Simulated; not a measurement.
**Pb: stress in a strained cell**

Aim: deform Pb (equal xx and yy strain of -3 %) and compute stress, forces and field gradients with LAPW, PAW and all-electron datasets made for the crystal.

Computed with an electronic-structure code (DFT PBE, scalar-relativistic, unless a step's input says otherwise).

## (1) The structure to begin with

Symmetry: P6_3/mmc, No. 194, hexagonal system. Conventional cell: a = 3.480 Å, b = 3.480 Å, c = 5.590 Å, α = 90.00°, β = 90.00°, γ = 120.00°. Pb (site symmetry -6m2) has 12 Pb at 3.44 to 3.48 Å as nearest neighbours.

Coordinates:

```cif
data_structure
_symmetry_space_group_name_H-M 'P 1'
_symmetry_Int_Tables_number 1
_cell_length_a 3.4800
_cell_length_b 3.4800
_cell_length_c 5.5900
_cell_angle_alpha 90.000
_cell_angle_beta 90.000
_cell_angle_gamma 120.000
_cell_volume 58.63
loop_
_atom_site_label
_atom_site_type_symbol
_atom_site_fract_x
_atom_site_fract_y
_atom_site_fract_z
_atom_site_occupancy
Pb1 Pb 0.33333 0.66667 0.25000 1
Pb2 Pb 0.66667 0.33333 0.75000 1
```

Atoms are numbered in the order of the input: Pb1, Pb2.

## (2) The deformed structure

Space group P6_3/mmc before, P6_3/mmc after.

## (3) LAPW, all electrons

The input, input.yaml:

```yaml
crystal:
  lattice:
    - [3.3756006699, 0.0, 0.0]
    - [-1.6878003349, 2.9233559331, 0.0]
    - [0.0, 0.0, 5.59]
  atoms:
    - { symbol: Pb, position: [0.3333333333, 0.6666666667, 0.25] }
    - { symbol: Pb, position: [0.6666666667, 0.3333333333, 0.75] }
kpoints:
  mp_grid: { grid: [12, 12, 7] }
  band_path:
    path:
      - [0.0, 0.0, 0.0]
      - [0.5, 0.0, 0.0]
      - [0.3333333333, 0.3333333333, 0.0]
      - [0.0, 0.0, 0.0]
      - [0.0, 0.0, 0.5]
      - [0.5, 0.0, 0.5]
      - [0.3333333333, 0.3333333333, 0.5]
      - [0.0, 0.0, 0.5]
      - [0.5, 0.0, 0.5]
    npoints: 5
scf:
  occupations: { method: fermi_dirac, width: 0.05 }
hamiltonian:
  xc: pbe
  pseudopotentials: { kind: all_electron, lapw: { basis_error: 0.0005 } }
output:
  forces: true
  stress: true
  eigenvalues: true
```

On the command line:

```bash
> dft run input.yaml --threads 1 --pin off --max-ram 3072MiB --backend cpu --events-out ev --progress --plain --runs-dir out
```

Standard output, shortened:

```text
LAPW: plane waves up to 6.930 Å⁻¹, error target 5.0e-4 eV per atom; small_component_spin mean_spin; Pb in spheres of 1.688 Å, 36 of its electrons in bands, Dirac shells []
[...]
Pseudopotentials: kind: all_electron
Pseudopotential: Pb, LAPW, valence charge 36, Koelling and Harmon's equation, gaussian nucleus
Functional definition: PBE
[...]
Crystal: 2 atoms, lattice volume = 55.163 Å³
Basis set: ecut = 182.96317516583636 eV, 313 PW (Γ), exchange–correlation at level 2
Bands: 44, of which v1, the nominal top of the filled ones, is band 36 counted from 1 (35 counted from 0)
Symmetry: 24 space group operations
Space group: P63/mmc (ITA 194), of the structure as read, at distance tolerance 3.8e-5 Å
k-points: 76 of 1008
[...]
SCF iter   1: F=—  HF=-1136132.995677 eV  |F-HF|=—  |Δ(HF+E_count)|=         —  Δρ=3.32e-3  dr2=4.30e-3  ethr=5.91e-6  ⟨swp⟩=3.9  Hψ=22309  notcnv=0
[...]
SCF iter   6: F=-1136132.967684 eV  HF=-1136132.967684 eV  |F-HF|=4.77e-8  |Δ(HF+E_count)|=   3.88e-6  Δρ=8.57e-6  dr2=2.42e-8  ethr=3.08e-9  ⟨swp⟩=3.0  Hψ=10112  notcnv=0
[...]
NSCF: frozen V_eff on 41 k-points
SCF converged after 6 iterations
Free energy (F): -1136132.967684 eV
[...]
E sigma→0 (E₀):  -1136132.962021 eV
Entropy (-TS):   -0.011326 eV (-5.663 meV/atom)
Fermi energy:    17.567927 eV
[...]
--- Forces (eV/Å), atoms counted from 1 ---
  atom   1  Pb    -0.00000000     0.00000000     0.00000000
  atom   2  Pb     0.00000000     0.00000000    -0.00000000
[...]
--- Stress (GPa, compression-positive) ---
        8.440052      -0.000000      -0.000000
       -0.000000       8.440052      -0.000000
       -0.000000      -0.000000       8.029746
  P = ⅓ Tr σ = 8.3033 GPa (83.033 kbar)
--- Band table (eV; the first three rows and the last of 76) ---
[...]
```

Run time: 41 s. Hardware: 1 thread of Arm Neoverse V1, shared host; peak memory 0.43 GiB.

Read from it: pressure 8.30 GPa; no gap.

## (4) PAW with frozen cores

The input, input.yaml:

```yaml
crystal:
  lattice:
    - [3.3756006699, 0.0, 0.0]
    - [-1.6878003349, 2.9233559331, 0.0]
    - [0.0, 0.0, 5.59]
  atoms:
    - { symbol: Pb, position: [0.3333333333, 0.6666666667, 0.25] }
    - { symbol: Pb, position: [0.6666666667, 0.3333333333, 0.75] }
kpoints:
  mp_grid: { grid: [12, 12, 7] }
scf:
  occupations: { method: fermi_dirac, width: 0.05 }
hamiltonian:
  xc: pbe
  pseudopotentials: { kind: paw }
output:
  forces: true
  stress: true
  eigenvalues: true
  efg: { contact_densities: true }
```

On the command line:

```bash
> dft run input.yaml --threads 1 --pin off --max-ram 3072MiB --backend cpu --events-out ev --progress --plain --runs-dir out
```

Standard output, shortened:

```text
Pb: output.efg is read without spin–orbit coupling, which moves field gradients at and beside such atoms by some per cent and up to a factor of two; PAW files take it under magnetization.noncollinear and magnetization.spin_orbit
[...]
Pseudopotentials: kind: paw
Pseudopotential: Pb, paw, valence charge 14, recommended cutoff 420 eV (normal)
Functional definition: PBE
[...]
Crystal: 2 atoms, lattice volume = 55.163 Å³
Basis set: ecut = 420 eV, 1099 PW (Γ), exchange–correlation on 48×48×80 points (8 copies of the dense FFT grid, shifted against one another)
Bands: 18, of which v1, the nominal top of the filled ones, is band 14 counted from 1 (13 counted from 0)
Symmetry: 24 space group operations
Space group: P63/mmc (ITA 194), of the structure as read, at distance tolerance 3.8e-5 Å
k-points: 76 of 1008
[...]
  atom   1  Pb     0.00000000     0.00000000     0.00000000
  atom   2  Pb    -0.00000000    -0.00000000    -0.00000000
[...]
--- Stress (GPa, compression-positive) ---
        8.429841      -0.000000      -0.000000
        0.000000       8.429841      -0.000000
       -0.000000      -0.000000       8.022717
  P = ⅓ Tr σ = 8.2941 GPa (82.941 kbar)
--- PAW observables at the nuclei: V_zz in 10²¹ V/m², potentials from the cell's mean, atoms counted from 1 ---
  atom   1  Pb V_zz =    -1.553595   η = 0.0000   by run symmetry: allowed
            electrostatic potential = -17484.058375 V   contact ρ = 16532460.312976 e/Å³
  atom   2  Pb V_zz =    -1.553595   η = 0.0000   by run symmetry: allowed
            electrostatic potential = -17484.058375 V   contact ρ = 16532460.312976 e/Å³
--- Band table (eV; the first three rows and the last of 76) ---
  k-point 0: bands = ["-4.7908", "-4.7423", "-4.7067", "-4.7067", "-4.6792", "-4.6792", "-4.5956", "-4.5956", "-4.3910", "-4.3910", "0.0067", "4.0959", "7.7111", "18.7336", "18.7336", "20.4573", "20.6812", "20.6812"]
[...]
```

Wall time 6.4 s (1 thread of Arm Neoverse V1, shared host); peak memory 0.39 GiB.

In short: pressure 8.29 GPa; no gap; Vzz Pb1 -1.55 (η = 0.00) (10²¹ V/m²).

## (5) Datasets made for this crystal

input.yaml, as its differences from that of step 4:

```diff
@@ -14,3 +14,3 @@
   xc: pbe
-  pseudopotentials: { kind: paw }
+  pseudopotentials: { kind: all_electron, datasets: crystal }
 output:
```

On the command line:

```bash
> dft run input.yaml --threads 1 --pin off --max-ram 3072MiB --backend cpu --events-out ev --progress --plain --runs-dir out
```

Standard output, shortened:

```text
[...]
band count auto-derived: 20 (N_el = 28.0; filled up to band 14; 18 by the electrons, moments and atoms)
Pb: output.efg is read without spin–orbit coupling, which moves field gradients at and beside such atoms by some per cent and up to a factor of two; PAW files take it under magnetization.noncollinear and magnetization.spin_orbit
[...]
Pseudopotentials: kind: all_electron
Pseudopotential: Pb, paw, valence charge 14, recommended cutoff 260 eV (normal), Koelling and Harmon's equation, gaussian nucleus
Functional definition: PBE
[...]
Crystal: 2 atoms, lattice volume = 55.163 Å³
Basis set: ecut = 260 eV, 549 PW (Γ), exchange–correlation on 36×36×60 points (8 copies of the dense FFT grid, shifted against one another)
Bands: 20, of which v1, the nominal top of the filled ones, is band 14 counted from 1 (13 counted from 0)
Symmetry: 24 space group operations
[...]
  atom   1  Pb    -0.00000000     0.00000000     0.00000000
  atom   2  Pb     0.00000000    -0.00000000    -0.00000000
[...]
--- Stress (GPa, compression-positive) ---
        8.440333      -0.000000      -0.000000
       -0.000000       8.440333      -0.000000
       -0.000000      -0.000000       8.030113
  P = ⅓ Tr σ = 8.3036 GPa (83.036 kbar)
--- PAW observables at the nuclei: V_zz in 10²¹ V/m², potentials from the cell's mean, atoms counted from 1 ---
  atom   1  Pb V_zz =    -1.543619   η = 0.0000   by run symmetry: allowed
            electrostatic potential = -17483.989632 V   contact ρ = 16521298.455714 e/Å³
  atom   2  Pb V_zz =    -1.543619   η = 0.0000   by run symmetry: allowed
            electrostatic potential = -17483.989632 V   contact ρ = 16521298.455714 e/Å³
--- Band table (eV; the first three rows and the last of 76) ---
  k-point 0: bands = ["0.3722", "0.4207", "0.4569", "0.4569", "0.4844", "0.4844", "0.5675", "0.5675", "0.7720", "0.7720", "5.1726", "9.2607", "12.8765", "23.8989", "23.8989", "25.6222", "25.8467", "25.8467"]
[...]
```

Wall time 11 s (1 thread of Arm Neoverse V1, shared host); peak memory 0.43 GiB.

This run gives: pressure 8.30 GPa; no gap; Vzz Pb1 -1.54 (η = 0.00) (10²¹ V/m²).

## (6) Stress and forces compared

Stress (GPa, compression positive):

```csv
method,xx,yy,zz,yz,xz,xy
LAPW,8.44,8.44,8.03,0.00,0.00,0.00
PAW,8.43,8.43,8.02,0.00,0.00,0.00
crystal datasets,8.44,8.44,8.03,0.00,0.00,0.00
```

| method | pressure (GPa) | Vzz Pb1 (10²¹ V/m²) | SCF cycles, all passes |
| --- | --- | --- | --- |
| LAPW | 8.30 | – | 6 |
| PAW | 8.29 | -1.55 | 6 |
| crystal datasets | 8.30 | -1.54 | 7 |

## (7) Results

| quantity | value |
| --- | --- |
| pressure | LAPW 8.30, PAW 8.29, crystal datasets 8.30 GPa |
| largest shear or deviatoric stress (LAPW) | 0.27 GPa |

**Reading.** The largest part of the stress beyond the pressure is 0.27 GPa in size, in the zz component; the atoms are carried along and not relaxed. No run of the undeformed cell stands beside it, so the pressure holds what the given cell had before the change. PAW: stress within 0.01 GPa of LAPW. Crystal datasets: stress within 0.01 GPa of LAPW. Spin-orbit coupling is left out, though the cell holds Pb; in elements this heavy it can shift bands and gaps by tenths of an eV.
